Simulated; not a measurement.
# PNO: short molecular dynamics, part 3 of 3

Aim: for PNO, run short molecular dynamics at set temperatures.

DFT PBEsol, scalar-relativistic, plane waves, PAW. Earlier steps stand in the parts before.

## (13) A trajectory at 1500 K

300 steps of 2 fs with a Langevin thermostat, velocities drawn for 1500 K, at 1.06 times the reference volume. The positions go on from an earlier stage's last frame.

The input, input.yaml:

```yaml
crystal:
  lattice:
    - [6.7160345377, 0.0, 0.0100736483]
    - [0.0, -6.7260466571, 0.0]
    - [-0.5218004552, 0.0, -7.1469276668]
  atoms:
    - { symbol: P, position: [0.378482274, 0.8620065077, 0.5016389153] }
    - { symbol: P, position: [0.8852195126, 0.3459780502, 0.5454050324] }
    - { symbol: P, position: [0.4045582504, 0.3480085529, 1.0194740883] }
    - { symbol: P, position: [0.9155155401, 0.8465360708, 1.0066366778] }
    - { symbol: P, position: [0.1197010472, 0.150644993, 0.2590843343] }
    - { symbol: P, position: [0.6488650123, 0.6352040611, 0.2591150596] }
    - { symbol: P, position: [0.1660057442, 0.6154181435, 0.761727348] }
    - { symbol: P, position: [0.6315549963, 0.1109114897, 0.7620047615] }
    - { symbol: "N", position: [0.4419198689, 0.7409277309, 0.3321275073] }
    - { symbol: "N", position: [0.9286730003, 0.2081459101, 0.3629748303] }
    - { symbol: "N", position: [0.4745286075, 0.1642654355, 0.9004333141] }
    - { symbol: "N", position: [0.9972602522, 0.6610212064, 0.8993468133] }
    - { symbol: "N", position: [0.2220734668, 0.3304787532, 0.1478622967] }
    - { symbol: "N", position: [0.7390693215, 0.8068767326, 0.12983803] }
    - { symbol: "N", position: [0.2122197658, 0.7895654717, 0.6325382124] }
    - { symbol: "N", position: [0.7009851329, 0.3161206173, 0.6609712305] }
    - { symbol: O, position: [0.081897968, 0.9554291444, 0.1243923009] }
    - { symbol: O, position: [0.5949864265, 0.4443085733, 0.1239610574] }
    - { symbol: O, position: [0.1009498474, 0.4098462438, 0.6272899302] }
    - { symbol: O, position: [0.5977644964, 0.9415746898, 0.6186924666] }
    - { symbol: O, position: [0.2885806438, 0.0590125216, 0.4029909413] }
    - { symbol: O, position: [0.8105395779, 0.5656073619, 0.4239719621] }
    - { symbol: O, position: [0.3554575383, 0.5383738711, 0.8754138286] }
    - { symbol: O, position: [0.8416197513, 0.0544643126, 0.8766296282] }
basis:
  ecutwfc: 420
kpoints:
  mp_grid: { grid: [2, 2, 2], shift: [0.5, 0.5, 0.5] }
hamiltonian:
  xc: pbesol
scf:
  occupations: { method: fermi_dirac, width: 0.1293 }
  lower_state_search: "off"
  convergence: { dr2_threshold: 1.0e-07 }
output:
  forces: true
  stress: true
md:
  timestep: 2.0
  n_steps: 300
  ensemble: nvt_langevin
  temperature: 1500.0
  initial_velocities: maxwell_boltzmann
  seed: 85327
  friction: 0.02
```

Command:

```
$ dft run input.yaml --threads 4 --pin off --max-ram 9216MiB --backend cpu --events-out ev --progress --plain --runs-dir out
```

The program printed, cut to the lines that bear on the results:

```text
Warning: md: disabling space-group detection — thermal motion breaks the input geometry's symmetry, so no spatial operation reduces the k-mesh or symmetrises the density; time reversal is kept, so that k and −k are solved as one point where they differ and the mesh holds both, and exact [...]
Warning: output.stress: scf.convergence.dr2_threshold = 1e-7 eV (the SCF's general default) is looser than the 2.4e-9 eV advised for a printed stress (1e-10 eV for each atom of the cell: 24). What an SCF threshold leaves in a stress goes as its square root, and in the free energy as the [...]
Warning: RAYON_NUM_THREADS=4 ignored (pool sized by the plan → 4); use --threads N
[...]
md step     0: t =     0.00 fs  T =  1437.5 K  F+E_penalty+E_count = -13440.89815192 eV  E_kin = 4.459470 eV  P_inst = -4.1943 GPa  (9 SCF iters)
[...]
md step    12: t =    24.00 fs  T =  1180.0 K  F+E_penalty+E_count = -13439.93556513 eV  E_kin = 3.660657 eV  P_inst = -1.1139 GPa  (7 SCF iters)
[...]
md step    24: t =    48.00 fs  T =  1372.0 K  F+E_penalty+E_count = -13439.64727269 eV  E_kin = 4.256319 eV  P_inst = -2.2722 GPa  (7 SCF iters)
[...]
md step    36: t =    72.00 fs  T =  1295.1 K  F+E_penalty+E_count = -13438.00047559 eV  E_kin = 4.017831 eV  P_inst = -1.2587 GPa  (8 SCF iters)
[...]
md step    48: t =    96.00 fs  T =  1449.0 K  F+E_penalty+E_count = -13438.57942351 eV  E_kin = 4.495089 eV  P_inst = -3.5005 GPa  (7 SCF iters)
md step    49: t =    98.00 fs  T =  1496.4 K  F+E_penalty+E_count = -13438.59526682 eV  E_kin = 4.642075 eV  P_inst = -3.4215 GPa  (7 SCF iters)
```

## (14) More of the same log: dynamics (nvt_langevin) at 1500 K, volume x 1.06

The log, continued, cut to the lines that bear on the results:

```text
md step    50: t =   100.00 fs  T =  1469.3 K  F+E_penalty+E_count = -13438.41958003 eV  E_kin = 4.558044 eV  P_inst = -3.1809 GPa  (9 SCF iters)
[...]
md step    85: t =   170.00 fs  T =  1469.4 K  F+E_penalty+E_count = -13438.85253253 eV  E_kin = 4.558560 eV  P_inst = -2.8921 GPa  (7 SCF iters)
[...]
md step   120: t =   240.00 fs  T =  1188.4 K  F+E_penalty+E_count = -13439.15138884 eV  E_kin = 3.686758 eV  P_inst = 1.0716 GPa  (9 SCF iters)
[...]
md step   155: t =   310.00 fs  T =  1116.2 K  F+E_penalty+E_count = -13439.85857189 eV  E_kin = 3.462703 eV  P_inst = -1.1419 GPa  (7 SCF iters)
[...]
md step   190: t =   380.00 fs  T =  1395.7 K  F+E_penalty+E_count = -13440.34699336 eV  E_kin = 4.329840 eV  P_inst = -5.8229 GPa  (9 SCF iters)
md step   191: t =   382.00 fs  T =  1421.8 K  F+E_penalty+E_count = -13440.25907991 eV  E_kin = 4.410691 eV  P_inst = -5.7739 GPa  (7 SCF iters)
```

## (15) The log goes on: dynamics (nvt_langevin) at 1500 K, volume x 1.06

The log, continued, cut to the lines that bear on the results:

```text
md step   192: t =   384.00 fs  T =  1388.1 K  F+E_penalty+E_count = -13440.19723279 eV  E_kin = 4.306335 eV  P_inst = -5.7960 GPa  (7 SCF iters)
[...]
md step   219: t =   438.00 fs  T =  1386.2 K  F+E_penalty+E_count = -13439.52130994 eV  E_kin = 4.300187 eV  P_inst = 4.9540 GPa  (7 SCF iters)
[...]
md step   246: t =   492.00 fs  T =  1254.0 K  F+E_penalty+E_count = -13438.66983077 eV  E_kin = 3.890253 eV  P_inst = -6.6083 GPa  (7 SCF iters)
[...]
  atom   7  P     -4.95573251    -2.08787830    -1.06447861
  atom   8  P      0.92503477    -1.12026254    -0.50794485
[...]
--- Stress (GPa, compression-positive) ---
        2.498531      -0.431840      -0.955834
       -0.431833      -3.797792       1.031136
       -0.955836       1.031137      -1.503109
  P = ⅓ Tr σ = -0.9341 GPa (-9.341 kbar)
--- MD trajectory: 300 steps, t = 0.0 → 600.0 fs ---
  final state: T = 1282.9 K   F+E_penalty+E_count = -13438.61797553 eV   E_kin = 3.979809 eV
```

Wall time 18 min (4 threads of Arm Neoverse V1, shared host); peak memory 0.9 GiB.

## (16) Along the run

One row in 16; energies are changes from the first frame, and the pressure holds the kinetic part:

```tsv
time (fs)	T (K)	potential (meV/atom)	pressure (GPa)
0.0	1438	0.0	-4.2
32.0	1108	77.3	1.4
64.0	1785	56.6	-3.2
96.0	1449	96.6	-3.5
128.0	1451	95.7	-0.2
160.0	1358	77.4	-1.2
192.0	1234	63.5	-4.4
224.0	1219	75.4	0.2
256.0	1294	64.0	3.1
288.0	1567	2.7	-1.6
320.0	1150	41.1	2.5
352.0	1124	55.5	-1.4
384.0	1388	29.2	-5.8
416.0	1142	51.8	-3.5
448.0	1336	79.4	5.5
480.0	1672	43.1	-4.7
512.0	1344	80.6	0.9
544.0	1534	40.9	-0.2
576.0	973	123.9	-6.2
```

Positions and forces at chosen times:

```xyz
24
Lattice="6.716 0.000 0.010 0.000 -6.726 0.000 -0.522 0.000 -7.147" Properties=species:S:1:pos:R:3:forces:R:3 pbc="T T T" time_fs=400.0 T_K=1399
P     2.646   -5.554   -4.200    0.386   -0.428    1.828
P     5.933   -2.247   -4.156    2.033    0.608    3.024
P     2.283   -2.192   -7.668    0.307    0.998   -0.814
P     5.610   -5.513   -7.671   -0.071    1.456   -0.666
P     0.823   -0.669   -2.293    1.966   -0.277   -0.678
P     4.398   -4.015   -2.427    3.111    2.230    3.602
P     0.826   -4.124   -5.914    0.319    1.989    0.358
P     4.158   -0.679   -5.857   -1.520   -1.990   -3.263
N     3.401   -4.337   -3.470   -3.670   -1.141   -2.418
N     6.290   -0.953   -3.247    1.633    0.300    1.173
N     2.833   -0.971   -6.852    1.979    0.673    3.035
N     6.276   -4.325   -6.766   -1.710   -1.819   -1.056
N     1.555   -1.723   -1.373   -0.873   -0.474   -0.700
N     4.905   -5.080   -1.445    1.573   -2.476    2.480
N     1.260   -5.232   -4.880    0.553    0.717   -1.186
N     4.762   -1.939   -5.080   -2.824    1.463   -1.510
O     0.696   -6.019   -1.421   -0.667   -0.552   -0.864
O     4.020   -2.715   -1.390    0.600   -0.837   -2.382
O     0.465   -2.650   -4.996    1.807   -2.146   -1.615
O     3.980   -5.981   -5.139   -1.504   -1.046    0.468
O     2.284   -0.137   -3.341   -0.257    0.646    0.372
O     5.829   -3.502   -3.061   -1.499    1.375   -1.655
O     2.081   -3.616   -6.915   -1.826   -0.046    1.825
O     5.296   -0.207   -6.957    0.155    0.776    0.641
24
Lattice="6.716 0.000 0.010 0.000 -6.726 0.000 -0.522 0.000 -7.147" Properties=species:S:1:pos:R:3:forces:R:3 pbc="T T T" time_fs=600.0 T_K=1283
P     2.761   -5.181   -4.181   -2.671   -2.265   -2.916
P     5.941   -1.788   -4.366    1.261   -1.541    2.663
P     2.496   -2.045   -7.981   -0.061   -0.582    0.978
P     6.022   -5.535   -7.826    2.180    3.074    4.801
P     1.206   -0.484   -2.577    0.759   -3.661   -1.050
P     4.819   -4.051   -2.393    3.933    3.354    0.536
P     1.020   -3.711   -5.975   -4.956   -2.088   -1.064
P     4.097   -0.397   -6.063    0.925   -1.120   -0.508
N     3.644   -4.349   -3.265   -3.505   -0.186   -0.961
N     6.644   -0.612   -3.503   -0.332   -0.990    0.548
N     3.095   -1.042   -7.019   -0.613    4.907    1.281
N     6.524   -4.375   -6.882    1.120    1.369   -0.126
N     1.813   -1.852   -1.779   -1.122    1.808   -2.124
N     5.618   -5.316   -1.848   -3.990    2.875   -2.681
N     1.359   -4.932   -5.021    2.446    1.648    2.064
N     4.572   -1.613   -5.108    0.626    1.397    0.398
O     1.058   -6.215   -1.390    1.132    0.021    0.181
O     4.424   -2.568   -1.247    1.810   -4.314   -3.676
O     0.474   -2.334   -5.228    0.546   -0.910   -1.363
O     3.687   -5.728   -5.425    0.337   -0.265    0.810
O     2.364    0.113   -3.532    0.415   -0.047    1.288
O     5.804   -3.225   -3.473   -0.293    0.546    1.111
O     2.150   -3.158   -6.840    0.354   -1.030   -0.542
O     5.407    0.175   -6.823   -0.303   -2.000    0.352
```

Pair distribution functions g(r) over the second half, up to half the cell's height:

```tsv
r (Å)	N-P	O-P	O-O	N-O
1.35	0.0	0.0	0.0	0.0
1.45	1.8	0.6	0.0	0.0
1.55	15.8	9.1	0.0	0.0
1.65	7.7	10.4	0.0	0.0
1.75	0.5	3.4	0.0	0.0
1.85	0.0	0.4	0.0	0.0
1.95	0.0	0.2	0.0	0.0
2.05	0.0	0.0	0.0	0.0
2.15	0.0	0.0	0.1	0.0
2.25	0.0	0.0	0.6	0.1
2.35	0.0	0.0	1.7	1.0
2.45	0.0	0.0	3.8	3.0
2.55	0.0	0.0	2.4	4.7
2.65	0.0	0.0	1.4	5.6
2.75	0.0	0.0	0.3	3.1
2.85	0.0	0.0	0.0	1.1
2.95	0.0	0.1	0.0	0.2
3.05	0.0	0.2	0.1	0.1
3.15	0.1	0.5	0.1	0.3
3.25	0.2	1.2	0.1	0.6
```

## (17) The last frame on a finer mesh

The input, input.yaml:

```yaml
crystal:
  lattice:
    - [6.7160345377, 0.0, 0.0100736483]
    - [0.0, -6.7260466571, 0.0]
    - [-0.5218004552, 0.0, -7.1469276668]
  atoms:
    - { symbol: P, position: [0.4566111705, 0.7702198465, 0.5856472223] }
    - { symbol: P, position: [0.9321778783, 0.2657734437, 0.6122479308] }
    - { symbol: P, position: [0.4585330605, 0.3039844246, 0.1173934296] }
    - { symbol: P, position: [0.9818236311, 0.822872878, 0.0964294354] }
    - { symbol: P, position: [0.2076363774, 0.0720227105, 0.3608235645] }
    - { symbol: P, position: [0.7436336223, 0.6023190883, 0.3358863748] }
    - { symbol: P, position: [0.2168415133, 0.5517215492, 0.8363176991] }
    - { symbol: P, position: [0.6759635824, 0.0589870445, 0.8492740877] }
    - { symbol: "N", position: [0.5781873556, 0.6465317102, 0.4577033073] }
    - { symbol: "N", position: [0.0275331412, 0.0909177483, 0.4915987952] }
    - { symbol: "N", position: [0.5372787204, 0.1548891595, 0.9829256684] }
    - { symbol: "N", position: [0.0464065783, 0.6504889822, 0.9644574581] }
    - { symbol: "N", position: [0.2893449975, 0.2753853156, 0.2492874785] }
    - { symbol: "N", position: [0.8566388512, 0.7903781409, 0.259821855] }
    - { symbol: "N", position: [0.2569677709, 0.7333039809, 0.702862039] }
    - { symbol: "N", position: [0.7363073529, 0.2397557089, 0.7157932481] }
    - { symbol: O, position: [0.1726297829, 0.9239537489, 0.1946875335] }
    - { symbol: O, position: [0.6724185175, 0.3818261196, 0.1754800571] }
    - { symbol: O, position: [0.1273852071, 0.3470779764, 0.7317016666] }
    - { symbol: O, position: [0.607965563, 0.8516151318, 0.7598651462] }
    - { symbol: O, position: [0.3904197767, 0.9831800175, 0.4947142297] }
    - { symbol: O, position: [0.9020585007, 0.4794291469, 0.4872321824] }
    - { symbol: O, position: [0.3945482639, 0.4695551453, 0.9576672506] }
    - { symbol: O, position: [0.8794227998, 0.9739900739, 0.9559581576] }
basis:
  ecutwfc: 420
kpoints:
  mp_grid: { grid: [4, 4, 4] }
hamiltonian:
  xc: pbesol
scf:
  occupations: { method: fermi_dirac, width: 0.1293 }
output:
  forces: true
  stress: true
  eigenvalues: true
  populations: true
```

Command:

```
$ dft run input.yaml --threads 4 --pin off --max-ram 9216MiB --backend cpu --events-out ev --progress --plain --runs-dir out
```

The program printed, cut to the lines that bear on the results:

```text
Warning: RAYON_NUM_THREADS=4 ignored (pool sized by the plan → 4); use --threads N
band count auto-derived: 89 (N_el = 128.0; filled up to band 64; 88 by the electrons, moments and atoms)
[...]
Pseudopotentials: kind: paw
Pseudopotential: P, paw, valence charge 5, recommended cutoff 420 eV (normal), P.paw
Pseudopotential: N, paw, valence charge 5, recommended cutoff 420 eV (normal), N.paw
[...]
     4      P      2.9994
     5      P      3.0832
     6      P      3.0032
     7      P      2.9683
     8      N      5.9545
     9      N      5.9313
    10      N      5.9984
    11      N      5.9974
    12      N      5.9425
    13      N      5.9226
    14      N      5.8858
    15      N      5.9205
    16      O      6.7059
    17      O      6.6842
    18      O      6.7205
    19      O      6.7108
    20      O      6.7199
    21      O      6.7268
    22      O      6.7207
    23      O      6.7377
  spilling = 0.021106 (of n_electrons = 128.000000)
```

Wall time 48 s (4 threads of Arm Neoverse V1, shared host); peak memory 1.3 GiB.

Per atom:

```tsv
atom	Löwdin electrons
P1	3.03
P2	3.03
P3	2.97
P4	2.93
P5	3.00
P6	3.08
P7	3.00
P8	2.97
N9	5.95
N10	5.93
N11	6.00
N12	6.00
N13	5.94
N14	5.92
N15	5.89
N16	5.92
O17	6.71
O18	6.68
O19	6.72
O20	6.71
O21	6.72
O22	6.73
O23	6.72
O24	6.74
```

The Löwdin counts miss 2.70 of the 128 electrons, which the atomic orbitals do not span, so they are no charges.

Against the trajectory's mesh the free energy moves by -0.0 meV/atom and the forces by up to 0.003 eV/Å.

## (18) Summary of results

What follows sums up all 3 parts.

| quantity | value |
| --- | --- |
| mean temperature, second half (300 K run) | 299 K, spread 48 K |
| mean pressure, second half (300 K run) | 0.5 GPa |
| mean potential energy above the perfect cell (300 K run) | 39 meV/atom |
| mean square move, first to last frame (300 K run) | N 0.01, O 0.01, P 0.01 Å² |
| mean temperature, second half (900 K run) | 932 K, spread 174 K |
| mean pressure, second half (900 K run) | 0.5 GPa |
| mean potential energy above the perfect cell (900 K run) | 122 meV/atom |
| mean square move, first to last frame (900 K run) | N 0.09, O 0.06, P 0.03 Å² |
| mean temperature, second half (1500 K run) | 1308 K, spread 228 K |
| mean pressure, second half (1500 K run) | -1.6 GPa |
| mean potential energy above the perfect cell (1500 K run) | 172 meV/atom |
| mean square move, first to last frame (1500 K run) | N 0.16, O 0.11, P 0.05 Å² |

In words: Over the second half of the 300 K run the temperature averages 299 K, with a standard deviation of 48 K. Among the stored frames no atom gets farther than 0.4 Å from its first place (drift of the whole removed), against a shortest distance of 1.57 Å, so within this short run the atoms stay near their sites. The coarse mesh of the trajectory leaves force errors of up to 0.00 eV/Å. Over the second half of the 900 K run the temperature averages 932 K, with a standard deviation of 174 K. Among the stored frames no atom gets farther than 0.7 Å from its first place (drift of the whole removed), against a shortest distance of 1.54 Å, so within this short run the atoms stay near their sites.
